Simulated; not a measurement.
# Al2O3: Y on a Al site

Aim: put Y on a Al site into a supercell of Al2O3 (C2/c host), relax it, and see where its spin, its levels and any extra charge sit.

Computed with an electronic-structure code (DFT PBE, scalar-relativistic, plane waves, PAW, unless a step's input says otherwise).

## (1) The structure to begin with

The structure is monoclinic, space group C2/c (No. 15). Conventional cell: a = 8.867 Å, b = 5.740 Å, c = 5.146 Å, α = 90.00°, β = 115.17°, γ = 90.00°. Al (site symmetry 1) is surrounded by 5 O at 1.78 to 2.02 Å. Around O (site symmetry 1) lie 3 Al at 1.78 to 1.89 Å. O (site symmetry 2) has 4 Al at 1.88 to 2.02 Å in its first shell of neighbours.

As a file:

```
CELL_PARAMETERS angstrom
2.18855 -5.73979 -4.65786
2.18855 5.73979 -4.65786
6.67840 0.00000 4.65786
ATOMIC_POSITIONS crystal
Al 0.74585 0.83847 0.16536
Al 0.24585 0.33847 0.16536
Al 0.74585 0.33847 0.66536
Al 0.24585 0.83847 0.66536
Al 0.25415 0.16153 0.83464
Al 0.75415 0.66153 0.83464
Al 0.25415 0.66153 0.33464
Al 0.75415 0.16153 0.33464
Al 0.08847 0.99585 0.16536
Al 0.58847 0.49585 0.16536
Al 0.08847 0.49585 0.66536
Al 0.58847 0.99585 0.66536
Al 0.91153 0.00415 0.83464
Al 0.41153 0.50415 0.83464
Al 0.91153 0.50415 0.33464
Al 0.41153 0.00415 0.33464
O 0.91283 0.01887 0.28665
O 0.41283 0.51887 0.28665
O 0.91283 0.51887 0.78665
O 0.41283 0.01887 0.78665
O 0.89632 0.35368 0.50000
O 0.39632 0.85368 0.50000
O 0.89632 0.85368 0.00000
O 0.39632 0.35368 0.00000
O 0.23113 0.33717 0.71335
O 0.73113 0.83717 0.71335
O 0.23113 0.83717 0.21335
O 0.73113 0.33717 0.21335
O 0.08717 0.98113 0.71335
O 0.58717 0.48113 0.71335
O 0.08717 0.48113 0.21335
O 0.58717 0.98113 0.21335
O 0.10368 0.64632 0.50000
O 0.60368 0.14632 0.50000
O 0.10368 0.14632 0.00000
O 0.60368 0.64632 0.00000
O 0.76887 0.66283 0.28665
O 0.26887 0.16284 0.28665
O 0.76887 0.16283 0.78665
O 0.26887 0.66283 0.78665
```

The runs take a perfect supercell of 40 atoms; the defect goes to fractional position (0.746, 0.839, 0.165).

## (2) The perfect supercell

Contents of input.yaml:

```yaml
crystal:
  lattice:
    - [2.188552, -5.739793, -4.657857]
    - [2.188552, 5.739793, -4.657857]
    - [6.678403, 0.0, 4.657857]
  atoms:
    - { symbol: Al, position: [0.745852, 0.838466, 0.165362] }
    - { symbol: Al, position: [0.245852, 0.338466, 0.165362] }
    - { symbol: Al, position: [0.745852, 0.338466, 0.665362] }
    - { symbol: Al, position: [0.245852, 0.838466, 0.665362] }
    - { symbol: Al, position: [0.254148, 0.161534, 0.834638] }
    - { symbol: Al, position: [0.754147, 0.661534, 0.834638] }
    - { symbol: Al, position: [0.254146, 0.661533, 0.334637] }
    - { symbol: Al, position: [0.754147, 0.161533, 0.334637] }
    - { symbol: Al, position: [0.088466, 0.995853, 0.165362] }
    - { symbol: Al, position: [0.588466, 0.495852, 0.165362] }
    - { symbol: Al, position: [0.088466, 0.495853, 0.665362] }
    - { symbol: Al, position: [0.588466, 0.995852, 0.665362] }
    - { symbol: Al, position: [0.911534, 0.004148, 0.834638] }
    - { symbol: Al, position: [0.411534, 0.504148, 0.834638] }
    - { symbol: Al, position: [0.911533, 0.504147, 0.334637] }
    - { symbol: Al, position: [0.411533, 0.004147, 0.334637] }
    - { symbol: O, position: [0.912834, 0.018866, 0.286654] }
    - { symbol: O, position: [0.412834, 0.518866, 0.286654] }
    - { symbol: O, position: [0.912834, 0.518866, 0.786654] }
    - { symbol: O, position: [0.412834, 0.018866, 0.786654] }
    - { symbol: O, position: [0.896321, 0.353679, 0.5] }
    - { symbol: O, position: [0.396321, 0.853679, 0.5] }
    - { symbol: O, position: [0.896321, 0.853679, 0.0] }
    - { symbol: O, position: [0.396321, 0.353679, 0.0] }
    - { symbol: O, position: [0.231133, 0.337166, 0.713346] }
    - { symbol: O, position: [0.731134, 0.837166, 0.713346] }
    - { symbol: O, position: [0.231134, 0.837166, 0.213346] }
    - { symbol: O, position: [0.731133, 0.337166, 0.213346] }
    - { symbol: O, position: [0.087166, 0.981134, 0.713346] }
    - { symbol: O, position: [0.587165, 0.481134, 0.713346] }
    - { symbol: O, position: [0.087165, 0.481134, 0.213346] }
    - { symbol: O, position: [0.587166, 0.981134, 0.213346] }
    - { symbol: O, position: [0.103679, 0.646321, 0.5] }
    - { symbol: O, position: [0.603679, 0.146321, 0.5] }
    - { symbol: O, position: [0.103679, 0.146321, 0.0] }
    - { symbol: O, position: [0.603679, 0.646321, 0.0] }
    - { symbol: O, position: [0.768867, 0.662834, 0.286654] }
    - { symbol: O, position: [0.268866, 0.162835, 0.286654] }
    - { symbol: O, position: [0.768866, 0.162834, 0.786654] }
    - { symbol: O, position: [0.268867, 0.662835, 0.786654] }
basis:
  ecutwfc: 420
  fft_grid_basis: typed
kpoints:
  mp_grid: { grid: [2, 2, 2] }
hamiltonian:
  xc: pbe
  pseudopotentials: { kind: paw }
scf:
  occupations: { method: gaussian, width: 0.05 }
output:
  forces: true
  stress: false
  eigenvalues: true
  bader: false
  write_density: true
  volumetric_format: npy
```

Run with:

```
> dft run input.yaml --threads 4 --pin off --max-ram 10240MiB --backend cpu --events-out ev --progress --plain --runs-dir out
```

The program printed (excerpt; [...] marks lines left out):

```text
Warning: the atoms were moved onto the symmetric positions of the space group found under crystal.symmetry.tolerance 1.0e-5 (fractional; no operation is sought that the atoms, as they stand in a round, miss by more than twice it, and no atom is moved by as much as it), and the run uses [...]
Warning: RAYON_NUM_THREADS=4 ignored (pool sized by the plan → 4); use --threads N
[...]
Pseudopotentials: kind: paw
Pseudopotential: Al, paw, valence charge 3, recommended cutoff 420 eV (normal), Al.paw
Pseudopotential: O, paw, valence charge 6, recommended cutoff 420 eV (normal), O.paw
Functional definition: PBE
[...]
Crystal: 40 atoms, lattice volume = 474.118 Å³
Basis set: ecut = 420 eV, 9289 PW (Γ), exchange–correlation on 108×108×120 points (8 copies of the dense FFT grid, shifted against one another)
[...]
SCF iter   1: F=—  HF=-22274.656165 eV  |F-HF|=—  |Δ(HF+E_count)|=         —  Δρ=2.27e-3  dr2=1.65e-2  ethr=1.77e-3  ⟨swp⟩=6.0  Hψ=3679  notcnv=0  defer=114
[...]
SCF iter   8: F=-22274.665474 eV  HF=-22274.665474 eV  |F-HF|=3.08e-9  |Δ(HF+E_count)|=   1.06e-7  Δρ=8.21e-7  dr2=2.65e-9  ethr=5.21e-11  ⟨swp⟩=10.3  Hψ=2800  notcnv=0
[...]
SCF converged after 8 iterations
Free energy (F): -22274.665474 eV
[...]
E sigma→0 (E₀):  -22274.665474 eV
Fermi energy:    5.897344 eV
[...]
--- Forces (eV/Å), atoms counted from 1 ---
  atom   1  Al    -0.00792430    -0.03826798    -0.01794972
  atom   2  Al    -0.00792430    -0.03826798    -0.01794972
  atom   3  Al    -0.00792430    -0.03826798    -0.01794972
  atom   4  Al    -0.00792430    -0.03826798    -0.01794972
  atom   5  Al     0.00792430     0.03826798     0.01794972
  atom   6  Al     0.00792430     0.03826798     0.01794972
  atom   7  Al     0.00792430     0.03826798     0.01794972
  atom   8  Al     0.00792430     0.03826798     0.01794972
[...]
--- Band table (eV; the first three rows and the last of 6) ---
[...]
```

Wall time 4.7 s (4 threads of Arm Neoverse V2, shared host); peak memory 1.6 GiB.

[end of part 1 of 4]
